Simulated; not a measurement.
# TaSi2: elastic constants

Aim: for TaSi2, relax the cell, tighten the relaxation for response calculations and compute the elastic constants.

Computed with an electronic-structure code (DFT LDA, scalar-relativistic, plane waves, PAW, unless a step's input says otherwise).

## 1. The system as given

It takes space group P6_422 (No. 181, hexagonal). Conventional cell: a = 4.784 Å, b = 4.784 Å, c = 6.570 Å, α = 90.00°, β = 90.00°, γ = 120.00°. Ta (site symmetry 222) has 10 Si at 2.61 to 2.83 Å in its first shell of neighbours. Si (site symmetry 2) has 5 Si at 2.56 to 2.83 Å and 5 Ta at 2.61 to 2.83 Å in its first shell of neighbours.

Coordinates:

```xyz
9
Lattice="4.7839 0.0000 0.0000 -2.3920 4.1430 0.0000 0.0000 0.0000 6.5700" Properties=species:S:1:pos:R:3 pbc="T T T"
Ta    2.3920    0.0000    0.0000
Ta    1.1960    2.0715    4.3800
Ta   -1.1960    2.0715    2.1900
Si    0.0000    1.3172    0.0000
Si    3.6432    0.6586    4.3800
Si    1.2512    3.4844    2.1900
Si    2.3920    2.8258    0.0000
Si   -1.2512    3.4844    4.3800
Si    1.1407    0.6586    2.1900
```

The structure comes from the Crystallography Open Database.

## 2. A first look at the start

The input, input.yaml:

```yaml
crystal:
  lattice:
    - [4.7839004637, 0.0, 0.0]
    - [-2.3919502318, 4.1429793307, 0.0]
    - [0.0, 0.0, 6.57]
  atoms:
    - { symbol: Ta, position: [0.5, 0.0, 0.0] }
    - { symbol: Ta, position: [0.5, 0.5, 0.6666666667] }
    - { symbol: Ta, position: [0.0, 0.5, 0.3333333333] }
    - { symbol: Si, position: [0.15897, 0.31794, 0.0] }
    - { symbol: Si, position: [0.84103, 0.15897, 0.6666666667] }
    - { symbol: Si, position: [0.68206, 0.84103, 0.3333333333] }
    - { symbol: Si, position: [0.84103, 0.68206, 0.0] }
    - { symbol: Si, position: [0.15897, 0.84103, 0.6666666667] }
    - { symbol: Si, position: [0.31794, 0.15897, 0.3333333333] }
basis:
  ecutwfc: 420
kpoints:
  mp_grid: { grid: [6, 6, 4] }
hamiltonian:
  xc: lda
scf:
  occupations: { method: gaussian, width: 0.1 }
output:
  forces: true
  stress: true
  eigenvalues: true
```

Command:

```bash
$ dft run input.yaml --threads 4 --pin off --max-ram 12288MiB --backend cpu --events-out ev --progress --plain --runs-dir out
```

What it wrote, shortened:

```text
Warning: RAYON_NUM_THREADS=4 ignored (pool sized by the plan → 4); use --threads N
[...]
Pseudopotentials: kind: paw
Pseudopotential: Ta, paw, valence charge 13, recommended cutoff 420 eV (normal), Ta.paw
Pseudopotential: Si, paw, valence charge 4, recommended cutoff 420 eV (normal), Si.paw
Functional definition: SPW92
[...]
Crystal: 9 atoms, lattice volume = 130.215 Å³
Basis set: ecut = 420 eV, 2523 PW (Γ)
Bands: 41, of which v1, the nominal top of the filled ones, is band 32 counted from 1 (31 counted from 0)
Symmetry: 12 space group operations
Space group: P6422 (ITA 181), of the structure as read, at distance tolerance 5.1e-5 Å
k-points: 21 of 144 (time reversal used)
[...]
Entropy (-TS):   -0.016796 eV (-1.866 meV/atom)
Fermi energy:    14.895860 eV
[...]
--- Forces (eV/Å), atoms counted from 1 ---
  atom   1  Ta    -0.00000000     0.00000000    -0.00000000
  atom   2  Ta     0.00000000    -0.00000000     0.00000000
  atom   3  Ta    -0.00000000    -0.00000000     0.00000000
  atom   4  Si     0.00000000     0.06960401    -0.00000000
  atom   5  Si    -0.06027884     0.03480201     0.00000000
  atom   6  Si    -0.06027884    -0.03480201    -0.00000000
  atom   7  Si    -0.00000000    -0.06960401    -0.00000000
  atom   8  Si     0.06027884    -0.03480201     0.00000000
[...]
--- Stress (GPa, compression-positive) ---
       -5.719746      -0.000000       0.000000
       -0.000000      -5.719746       0.000000
        0.000000       0.000000      -5.512694
  P = ⅓ Tr σ = -5.6507 GPa (-56.507 kbar)
--- Band table (eV; the first three rows and the last of 21) ---
[...]
```

It took 6 s on 4 threads of Intel Xeon at 2.50GHz (Skylake/Cascade Lake), shared host; peak memory 0.46 GiB.

The probe gives pressure -5.7 GPa, largest force 0.07 eV/Å, gap on this mesh none (metal). The gap decides the next run's mesh: 12×12×6 points.

## 3. Relaxing cell and atoms

input.yaml: that of step 2 with these lines changed.

```diff
@@ -18,3 +18,3 @@
 kpoints:
-  mp_grid: { grid: [6, 6, 4] }
+  mp_grid: { grid: [12, 12, 6] }
 hamiltonian:
@@ -27 +27,6 @@
   eigenvalues: true
+relax:
+  adjacent_minimum: "off"
+  f_tol: 0.005
+  max_steps: 80
+  cell: { stress_tol: 0.05 }
```

Command:

```bash
$ dft run input.yaml --threads 4 --pin off --max-ram 12288MiB --backend cpu --events-out ev --progress --plain --runs-dir out
```

What it wrote:

```text
Warning: RAYON_NUM_THREADS=4 ignored (pool sized by the plan → 4); use --threads N
Engine: dft, x86_64-unknown-linux-gnu
Pseudopotentials: kind: paw
Pseudopotential: Ta, paw, valence charge 13, recommended cutoff 420 eV (normal), Ta.paw
Pseudopotential: Si, paw, valence charge 4, recommended cutoff 420 eV (normal), Si.paw
Functional definition: SPW92
  exchange = slater_x
  correlation = pw_c
Crystal: 9 atoms, lattice volume = 130.215 Å³
Basis set: ecut = 420 eV, 2523 PW (Γ)
Bands: 41, of which v1, the nominal top of the filled ones, is band 32 counted from 1 (31 counted from 0)
Symmetry: 12 space group operations
Space group: P6422 (ITA 181), of the structure as read, at distance tolerance 5.1e-5 Å
k-points: 76 of 864 (time reversal used)
Non-local potential: Ta, projectors of the file, l = 0: 3, l = 1: 2, l = 2: 2, l = 3: 1
Non-local potential: Si, projectors of the file, l = 0: 2, l = 1: 2, l = 2: 2
PAW form: soft (Blöchl's): semilocal exchange-correlation on the pseudo side does not see the compensation charge
PAW frozen core: Ta, regenerated for the run's functional, and the local potential with it (the file was generated under x = pbe(κ = 0.804, μ = 0.2195149727645171), c = pbe(β = 0.06672455060314922))
PAW frozen core: Si, regenerated for the run's functional, and the local potential with it (the file was generated under x = pbe(κ = 0.804, μ = 0.2195149727645171), c = pbe(β = 0.06672455060314922))
PAW one-centre angular grid: Ta, 590 points (default); XC on 64 Gauss nodes
PAW one-centre angular grid: Si, 110 points (default); XC on 64 Gauss nodes
Initial density: superposition of atomic densities (neutral atoms: chi_scale 0, normalization atom), corrected by the library's trained network
Initial wavefunctions: pseudopotential atomic-orbital guess
Functional: x = slater, c = lda
SCF iter   1: F=—  HF=-32704.796583 eV  |F-HF|=—  |Δ(HF+E_count)|=         —  Δρ=7.43e-3  dr2=9.36e-2  ethr=1.77e-3  ⟨swp⟩=6.8  Hψ=14487  notcnv=0
preconditioner: auto → Kerker (q_TF=auto, 2.417 Å⁻¹)  [metal: Δε(μ)=0.016 eV  Ē_g=7.276 eV  σ=0.100 eV  W_gap=0.09  n_scr=22 (ndim 8)  ℏωp=20.3 eV  f_vac=0.000  D(μ)=3.55/eV (n_scr^D=22)]
SCF iter   2: F=—  HF=-32704.778477 eV  |F-HF|=—  |Δ(HF+E_count)|=   1.81e-2  Δρ=3.85e-3  dr2=1.74e-2  ethr=1.49e-4  ⟨swp⟩=1.8  Hψ=3938  notcnv=0
SCF iter   3: F=—  HF=-32704.774214 eV  |F-HF|=—  |Δ(HF+E_count)|=   4.26e-3  Δρ=9.91e-4  dr2=1.21e-3  ethr=2.76e-5  ⟨swp⟩=2.2  Hψ=3668  notcnv=0
SCF iter   4: F=—  HF=-32704.773845 eV  |F-HF|=—  |Δ(HF+E_count)|=   3.69e-4  Δρ=1.35e-4  dr2=2.40e-5  ethr=1.92e-6  ⟨swp⟩=2.1  Hψ=4194  notcnv=0
SCF iter   5: F=—  HF=-32704.773835 eV  |F-HF|=—  |Δ(HF+E_count)|=   9.80e-6  Δρ=1.42e-5  dr2=2.73e-7  ethr=3.81e-8  ⟨swp⟩=2.0  Hψ=4388  notcnv=0
SCF iter   6: F=-32704.773835 eV  HF=-32704.773835 eV  |F-HF|=4.75e-9  |Δ(HF+E_count)|=   3.05e-8  Δρ=2.21e-6  dr2=8.84e-9  ethr=1.59e-10  ⟨swp⟩=10.1  Hψ=13640  notcnv=0
SCF 1 converged in 6 iterations: F = -32704.773835 eV  dr2 = 8.84e-9
relax step   1: F+E_penalty+E_count = -32704.77383507 eV  Δ(F+E_penalty+E_count) = +0.000e0 eV  max|allowed force component| = 3.766e-2 eV/Å  Δτ_max = 0.0000 Å  P = -5.654 GPa  Ω = 130.215 Å³  (6 SCF iters, dr2 threshold 1.00e-7 eV, accepted)
Crystal: 9 atoms, lattice volume = 123.746 Å³
Basis set: ecut = 420 eV, 2415 PW (Γ)
Initial density: handed on by an earlier stage of this run
Initial wavefunctions: those handed on with the density
iter 1 solved again at ethr=3.83e-5 eV; its pass at ethr=3.10e-3 eV (dr2=2.41e-2 eV) is discarded
SCF iter   1: F=—  HF=-32704.809875 eV  |F-HF|=—  |Δ(HF+E_count)|=         —  Δρ=3.11e-3  dr2=2.37e-2  ethr=3.83e-5  ⟨swp⟩=1.0  Hψ=16923  notcnv=0
preconditioner: auto → Kerker (q_TF=auto, 2.438 Å⁻¹)  [metal: Δε(μ)=0.015 eV  Ē_g=7.578 eV  σ=0.100 eV  W_gap=0.09  n_scr=22 (ndim 8)  ℏωp=20.8 eV  f_vac=0.000  D(μ)=3.76/eV (n_scr^D=22)]
SCF iter   2: F=—  HF=-32704.805313 eV  |F-HF|=—  |Δ(HF+E_count)|=   4.56e-3  Δρ=1.46e-3  dr2=4.52e-3  ethr=3.76e-5  ⟨swp⟩=2.4  Hψ=3942  notcnv=0
SCF iter   3: F=—  HF=-32704.803980 eV  |F-HF|=—  |Δ(HF+E_count)|=   1.33e-3  Δρ=3.31e-4  dr2=1.36e-4  ethr=7.17e-6  ⟨swp⟩=2.0  Hψ=4116  notcnv=0
SCF iter   4: F=—  HF=-32704.803946 eV  |F-HF|=—  |Δ(HF+E_count)|=   3.38e-5  Δρ=5.25e-5  dr2=3.37e-6  ethr=2.16e-7  ⟨swp⟩=2.4  Hψ=4507  notcnv=0
SCF iter   5: F=-32704.803945 eV  HF=-32704.803945 eV  |F-HF|=2.46e-8  |Δ(HF+E_count)|=   9.31e-7  Δρ=5.51e-6  dr2=4.68e-8  ethr=1.43e-9  ⟨swp⟩=7.7  Hψ=13273  notcnv=0
SCF 2 converged in 5 iterations: F = -32704.803945 eV  dr2 = 4.68e-8
relax step   2: F+E_penalty+E_count = -32704.80394530 eV  Δ(F+E_penalty+E_count) = -3.011e-2 eV  max|allowed force component| = 1.310e-1 eV/Å  Δτ_max = 0.0140 Å  P = +4.409 GPa  Ω = 123.746 Å³  energy of the carried Pulay correction = +2.209e-3 eV  (5 SCF iters, dr2 threshold 9.00e-7 eV, accepted)
Crystal: 9 atoms, lattice volume = 126.564 Å³
Basis set: ecut = 420 eV, 2499 PW (Γ)
iter 1 solved again at ethr=1.06e-5 eV; its pass at ethr=3.10e-3 eV (dr2=6.70e-3 eV) is discarded
SCF iter   1: F=—  HF=-32704.845632 eV  |F-HF|=—  |Δ(HF+E_count)|=         —  Δρ=1.60e-3  dr2=6.20e-3  ethr=1.06e-5  ⟨swp⟩=1.1  Hψ=15252  notcnv=0
preconditioner: auto → Kerker (q_TF=auto, 2.429 Å⁻¹)  [metal: Δε(μ)=0.023 eV  Ē_g=7.473 eV  σ=0.100 eV  W_gap=0.13  n_scr=22 (ndim 8)  ℏωp=20.6 eV  f_vac=0.000  D(μ)=3.51/eV (n_scr^D=22)]
SCF iter   2: F=—  HF=-32704.844429 eV  |F-HF|=—  |Δ(HF+E_count)|=   1.20e-3  Δρ=7.54e-4  dr2=1.20e-3  ethr=9.85e-6  ⟨swp⟩=2.3  Hψ=3771  notcnv=0
SCF iter   3: F=—  HF=-32704.844079 eV  |F-HF|=—  |Δ(HF+E_count)|=   3.50e-4  Δρ=1.66e-4  dr2=3.98e-5  ethr=1.90e-6  ⟨swp⟩=2.1  Hψ=4126  notcnv=0
SCF iter   4: F=—  HF=-32704.844070 eV  |F-HF|=—  |Δ(HF+E_count)|=   9.21e-6  Δρ=2.72e-5  dr2=9.32e-7  ethr=6.31e-8  ⟨swp⟩=2.2  Hψ=4498  notcnv=0
SCF iter   5: F=-32704.844070 eV  HF=-32704.844070 eV  |F-HF|=7.04e-9  |Δ(HF+E_count)|=   2.38e-7  Δρ=2.81e-6  dr2=1.27e-8  ethr=1.43e-9  ⟨swp⟩=6.7  Hψ=12921  notcnv=0
SCF 3 converged in 5 iterations: F = -32704.844070 eV  dr2 = 1.27e-8
relax step   3: F+E_penalty+E_count = -32704.84406986 eV  Δ(F+E_penalty+E_count) = -4.012e-2 eV  max|allowed force component| = 1.746e-2 eV/Å  Δτ_max = 0.0093 Å  P = -0.267 GPa  Ω = 126.564 Å³  energy of the carried Pulay correction = +1.233e-3 eV  (5 SCF iters, dr2 threshold 9.00e-7 eV, accepted)
Crystal: 9 atoms, lattice volume = 126.420 Å³
iter 1 solved again at ethr=1.81e-8 eV; its pass at ethr=3.10e-3 eV (dr2=1.14e-5 eV) is discarded
SCF iter   1: F=—  HF=-32704.844317 eV  |F-HF|=—  |Δ(HF+E_count)|=         —  Δρ=7.54e-5  dr2=1.16e-5  ethr=1.81e-8  ⟨swp⟩=2.3  Hψ=14133  notcnv=0
preconditioner: auto → Kerker (q_TF=auto, 2.429 Å⁻¹)  [metal: Δε(μ)=0.017 eV  Ē_g=7.473 eV  σ=0.100 eV  W_gap=0.09  n_scr=22 (ndim 8)  ℏωp=20.6 eV  f_vac=0.000  D(μ)=3.53/eV (n_scr^D=22)]
SCF iter   2: F=—  HF=-32704.844315 eV  |F-HF|=—  |Δ(HF+E_count)|=   2.44e-6  Δρ=4.29e-5  dr2=3.72e-6  ethr=1.81e-8  ⟨swp⟩=1.0  Hψ=3116  notcnv=0
SCF iter   3: F=-32704.844313 eV  HF=-32704.844313 eV  |F-HF|=7.94e-8  |Δ(HF+E_count)|=   1.28e-6  Δρ=7.09e-6  dr2=1.17e-7  ethr=3.60e-10  ⟨swp⟩=4.1  Hψ=12790  notcnv=0
SCF 4 converged in 3 iterations: F = -32704.844313 eV  dr2 = 1.17e-7
relax step   4: F+E_penalty+E_count = -32704.84431337 eV  Δ(F+E_penalty+E_count) = -2.435e-4 eV  max|allowed force component| = 7.119e-3 eV/Å  Δτ_max = 0.0008 Å  P = -0.032 GPa  Ω = 126.420 Å³  energy of the carried Pulay correction = +1.282e-3 eV  (3 SCF iters, dr2 threshold 2.27e-7 eV, accepted)
Crystal: 9 atoms, lattice volume = 126.401 Å³
iter 1 solved again at ethr=6.00e-9 eV; its pass at ethr=3.10e-3 eV (dr2=3.78e-6 eV) is discarded
SCF iter   1: F=—  HF=-32704.844334 eV  |F-HF|=—  |Δ(HF+E_count)|=         —  Δρ=4.08e-5  dr2=4.01e-6  ethr=6.00e-9  ⟨swp⟩=2.4  Hψ=13234  notcnv=0
preconditioner: auto → Kerker (q_TF=auto, 2.429 Å⁻¹)  [metal: Δε(μ)=0.019 eV  Ē_g=7.474 eV  σ=0.100 eV  W_gap=0.11  n_scr=22 (ndim 8)  ℏωp=20.6 eV  f_vac=0.000  D(μ)=3.52/eV (n_scr^D=22)]
SCF iter   2: F=—  HF=-32704.844333 eV  |F-HF|=—  |Δ(HF+E_count)|=   7.46e-7  Δρ=2.45e-5  dr2=1.50e-6  ethr=6.00e-9  ⟨swp⟩=1.0  Hψ=3116  notcnv=0
SCF iter   3: F=—  HF=-32704.844333 eV  |F-HF|=—  |Δ(HF+E_count)|=   4.95e-7  Δρ=2.87e-6  dr2=2.12e-8  ethr=2.38e-9  ⟨swp⟩=2.0  Hψ=4408  notcnv=0
SCF iter   4: F=-32704.844333 eV  HF=-32704.844333 eV  |F-HF|=2.26e-10  |Δ(HF+E_count)|=   6.08e-9  Δρ=9.49e-7  dr2=8.10e-10  ethr=5.03e-12  ⟨swp⟩=5.0  Hψ=10816  notcnv=0
SCF 5 converged in 4 iterations: F = -32704.844333 eV  dr2 = 8.10e-10
relax step   5: F+E_penalty+E_count = -32704.84433261 eV  Δ(F+E_penalty+E_count) = -1.924e-5 eV  max|allowed force component| = 6.426e-4 eV/Å  Δτ_max = 0.0006 Å  P = -0.002 GPa  Ω = 126.401 Å³  energy of the carried Pulay correction = +1.289e-3 eV  (4 SCF iters, dr2 threshold 3.17e-9 eV, accepted)
Initial wavefunctions: pseudopotential atomic-orbital guess (no wavefunctions were taken with the density)
iter 1 solved again at ethr=3.02e-7 eV; its pass at ethr=3.10e-3 eV (dr2=1.90e-4 eV) is discarded
SCF iter   1: F=—  HF=-32704.843222 eV  |F-HF|=—  |Δ(HF+E_count)|=         —  Δρ=2.99e-5  dr2=1.09e-7  ethr=3.02e-7  ⟨swp⟩=3.0  Hψ=21919  notcnv=0
eigensolver tolerance schedule: the retry pair's looser diagonalisation over-reported the residual by 1748.98 of it (diagonalisation noise at 0.21 of the residual, at the tolerance the schedule requests for it); recorded, not acted on — ethr = c·dr2/N_el stays at c = 1.0e-1
preconditioner: auto → Kerker (q_TF=auto, 2.429 Å⁻¹)  [metal: Δε(μ)=0.019 eV  Ē_g=7.474 eV  σ=0.100 eV  W_gap=0.10  n_scr=22 (ndim 8)  ℏωp=20.6 eV  f_vac=0.000  D(μ)=3.52/eV (n_scr^D=22)]
SCF iter   2: F=—  HF=-32704.843218 eV  |F-HF|=—  |Δ(HF+E_count)|=   3.67e-6  Δρ=1.56e-5  dr2=2.75e-8  ethr=1.73e-10  ⟨swp⟩=2.7  Hψ=5666  notcnv=0
SCF iter   3: F=—  HF=-32704.843218 eV  |F-HF|=—  |Δ(HF+E_count)|=   5.64e-8  Δρ=6.33e-7  dr2=5.22e-10  ethr=4.36e-11  ⟨swp⟩=2.0  Hψ=5514  notcnv=0
SCF iter   4: F=-32704.843218 eV  HF=-32704.843218 eV  |F-HF|=2.18e-11  |Δ(HF+E_count)|=  6.18e-11  Δρ=1.59e-7  dr2=3.02e-11  ethr=1.00e-12  ⟨swp⟩=6.6  Hψ=11886  notcnv=0
SCF 6 converged in 4 iterations: F = -32704.843218 eV  dr2 = 3.02e-11
relax step   6: F+E_penalty+E_count = -32704.84321820 eV  Δ(F+E_penalty+E_count) = +1.114e-3 eV  max|allowed force component| = 5.418e-4 eV/Å  Δτ_max = 0.0000 Å  P = -0.017 GPa  Ω = 126.401 Å³  stress off target by 3.35e-2 GPa  SCF on the basis re-selected at this cell (its energy is not comparable with the rows above)  (4 SCF iters)
basis re-selected at this cell: Δ(F+E_penalty+E_count) = +1.114e-3 eV, ΔP = -0.015 GPa vs the last step (what re-selecting the basis moved, of the pressure what is left beyond the Pulay correction that the steps carried, after the strain that the cell walked since its last selection, with what the two solves' SCF thresholds leave and, on support functions, any second-order correction that the steps lacked; it is no measure of the basis error at this ecutwfc). This SCF's stress stands 3.35e-2 GPa from its target on what of the cell is left free (relax.cell.stress_tol is 5.00e-2 GPa) and its largest allowed force component is 5.42e-4 eV/Å (relax.f_tol is 5.00e-3 eV/Å): within both
SCF converged after 4 iterations
Free energy (F): -32704.843218 eV
Harris-Foulkes:  -32704.843218 eV  (|F-HF|=2.18e-11)
Internal energy: -32704.825623 eV  (E = F + TS)
E sigma→0 (E₀):  -32704.834420 eV
Entropy (-TS):   -0.017596 eV (-1.955 meV/atom)
Fermi energy:    15.422082 eV
--- Per-component energies (eV) ---
  E_band       = -240.404328
  E_kinetic    = 1372.006792
  E_local      = -2314.699822  (includes V_loc(G=0)·N_el)
  E_nonlocal   = 221.875068
  E_hartree    = 885.454307
  E_xc         = -994.951937
  E_vxc        = -915.277249  (∫ρ·V_xc dr)
  E_paw        = -27365.670788  (= ΣΔE_a)
  E_vpaw       = -375.217953  (= ΣTr[D̂ρ^β])
  E_aug_tail   = 0.000482  (compensation charges beyond the density's cutoff)
  E_ewald      = -4510.122417
  E_core_change = 1.282693  (= ΣΔE_core)
  E_smearing   = -0.017596  (= −TS)
  E_closure    = -0.000000  (closes the sum)
  Σ components = -32704.843218   (vs F -32704.843218, Δ=0.00e0)
--- Forces (eV/Å), atoms counted from 1 ---
  atom   1  Ta     0.00000000     0.00000000    -0.00000000
  atom   2  Ta     0.00000000    -0.00000000    -0.00000000
  atom   3  Ta    -0.00000000     0.00000000     0.00000000
  atom   4  Si     0.00000000     0.00054182    -0.00000000
  atom   5  Si    -0.00046923     0.00027091     0.00000000
  atom   6  Si    -0.00046923    -0.00027091    -0.00000000
  atom   7  Si    -0.00000000    -0.00054182     0.00000000
  atom   8  Si     0.00046923    -0.00027091    -0.00000000
  atom   9  Si     0.00046923     0.00027091     0.00000000
  max |Σ_I F_I| component: 3.01e-17 eV/Å
--- Stress (GPa, compression-positive) ---
       -0.009425       0.000000      -0.000000
        0.000000      -0.009425       0.000000
       -0.000000       0.000000      -0.033493
  P = ⅓ Tr σ = -0.0174 GPa (-0.174 kbar)
--- Band table (eV; the first three rows and the last of 76) ---
  k-point 0: bands = ["-52.0877", "-52.0698", "-52.0698", "-18.8153", "-18.8153", "-18.8066", "-18.7386", "-18.7386", "-18.6323", "-18.6295", "-18.6163", "-18.6163", "1.8964", "5.2648", "5.2648", "8.7596", "9.4868", "9.4868", "9.4985", "9.4985", "10.5968", "11.4931", "11.4931", "11.8910", "12.8713", "12.8713", "12.9140", "12.9140", "13.0349", "13.1905", "13.1905", "14.0054", "16.1311", "18.5158", "18.5158", "18.9972", "19.0704", "19.0749", "19.4151", "19.4151", "19.5891"]
  k-point 1: bands = ["-52.0869", "-52.0737", "-52.0667", "-18.8443", "-18.8014", "-18.7784", "-18.7433", "-18.7381", "-18.6403", "-18.6351", "-18.6316", "-18.5964", "2.0081", "4.3847", "6.1325", "8.8535", "9.2170", "9.3771", "9.8322", "9.8656", "10.5783", "10.6202", "11.2483", "11.5804", "12.7007", "12.9948", "13.1013", "13.1539", "13.2084", "13.3174", "13.7030", "13.9579", "16.5130", "17.8561", "18.5298", "18.8886", "19.0617", "19.1565", "19.3489", "19.5071", "19.5562"]
  k-point 2: bands = ["-52.0849", "-52.0778", "-52.0647", "-18.8628", "-18.7869", "-18.7478", "-18.7475", "-18.7374", "-18.6632", "-18.6446", "-18.6371", "-18.5822", "2.3376", "3.5644", "6.9088", "9.0326", "9.1222", "9.4824", "9.5008", "10.1495", "10.5156", "10.6011", "10.7219", "10.9515", "12.6166", "12.8624", "13.0086", "13.0927", "13.4254", "13.5018", "13.8501", "15.1537", "17.0727", "18.0041", "18.1630", "18.5674", "18.9528", "19.0055", "19.2092", "19.5120", "19.5316"]
  k-point 75: bands = ["-52.0815", "-52.0728", "-52.0728", "-18.8573", "-18.8343", "-18.8343", "-18.7128", "-18.7128", "-18.6594", "-18.6169", "-18.6169", "-18.5960", "4.8994", "4.8994", "5.4670", "6.3237", "6.3237", "7.4195", "10.1031", "10.5009", "10.5009", "10.8790", "12.5964", "12.5964", "12.8758", "12.8758", "12.8856", "13.0491", "14.6461", "14.6461", "15.2479", "15.2479", "16.3642", "17.0425", "17.0425", "17.7793", "18.3425", "18.3425", "18.9818", "19.0571", "19.0571"]
--- Relaxed structure (5 steps of the walk, 5 accepted, 1 SCFs on fresh bases) ---
  F+E_penalty+E_count = -32704.84321820 eV   max|allowed force component| = 5.418e-4 eV/Å   (the final SCF, on the basis selected at the relaxed cell)
  cell:  # Å, volume = 126.4013 Å³
    - [4.732508830655114, -2.855743967450205e-11, 1.5753895370413865e-33]
    - [-2.3662544153028255, 4.098472870995796, -1.3649101900215454e-33]
    - [1.9971426445056125e-33, 4.160713842720026e-34, 6.516853922594603]
  atoms:
    - { symbol: Ta, position: [0.5, 2.7623493800023056e-20, -3.8440699641163863e-34] }
    - { symbol: Ta, position: [0.5, 0.5000000000000001, 0.6666666666666666] }
    - { symbol: Ta, position: [-2.7755575615628914e-17, 0.5, 0.3333333333333333] }
    - { symbol: Si, position: [0.15936713391785068, 0.31873426783570136, -2.327986412955391e-34] }
    - { symbol: Si, position: [0.8406328660821493, 0.1593671339178507, 0.6666666666666666] }
    - { symbol: Si, position: [0.6812657321642988, 0.8406328660821493, 0.3333333333333333] }
    - { symbol: Si, position: [0.8406328660821494, 0.6812657321642986, 6.293689129246193e-36] }
    - { symbol: Si, position: [0.15936713391785068, 0.8406328660821494, 0.6666666666666666] }
    - { symbol: Si, position: [0.31873426783570136, 0.15936713391785068, 0.3333333333333333] }
```

Run time: 1.7 min. Hardware: 4 threads of Intel Xeon at 2.50GHz (Skylake/Cascade Lake), shared host; peak memory 0.66 GiB.

The steps of the relaxation:

```csv
step,energy from step 1 (eV/cell),largest force component (eV/Å),pressure (GPa),volume (Å³)
1,0.0000,0.0377,-5.65,130.21
2,-0.0301,0.1310,4.41,123.75
3,-0.0702,0.0175,-0.27,126.56
4,-0.0705,0.0071,-0.03,126.42
5,-0.0705,0.0006,0.00,126.40
6,-0.0694,0.0005,-0.02,126.40
```

Step 1 is the start. Step 6 repeats the geometry before it on a plane-wave basis chosen anew for that cell, so its energy need not be comparable with the rows above.

|  | before | after | change |
| --- | --- | --- | --- |
| a (Å) | 4.784 | 4.733 | -1.1 % |
| b (Å) | 4.784 | 4.733 | -1.1 % |
| c (Å) | 6.570 | 6.517 | -0.8 % |
| volume (Å³/atom) | 14.47 | 14.04 | -2.9 % |
| shortest distance (Å) | 2.556 | 2.535 | -0.8 % |
| space group (0.01 Å) | P6_422 | P6_422 | same |

Forces and stress were held to the start's 12 operations: a distortion of lower symmetry was not tested.

(Part 1 of 3 ends here.)
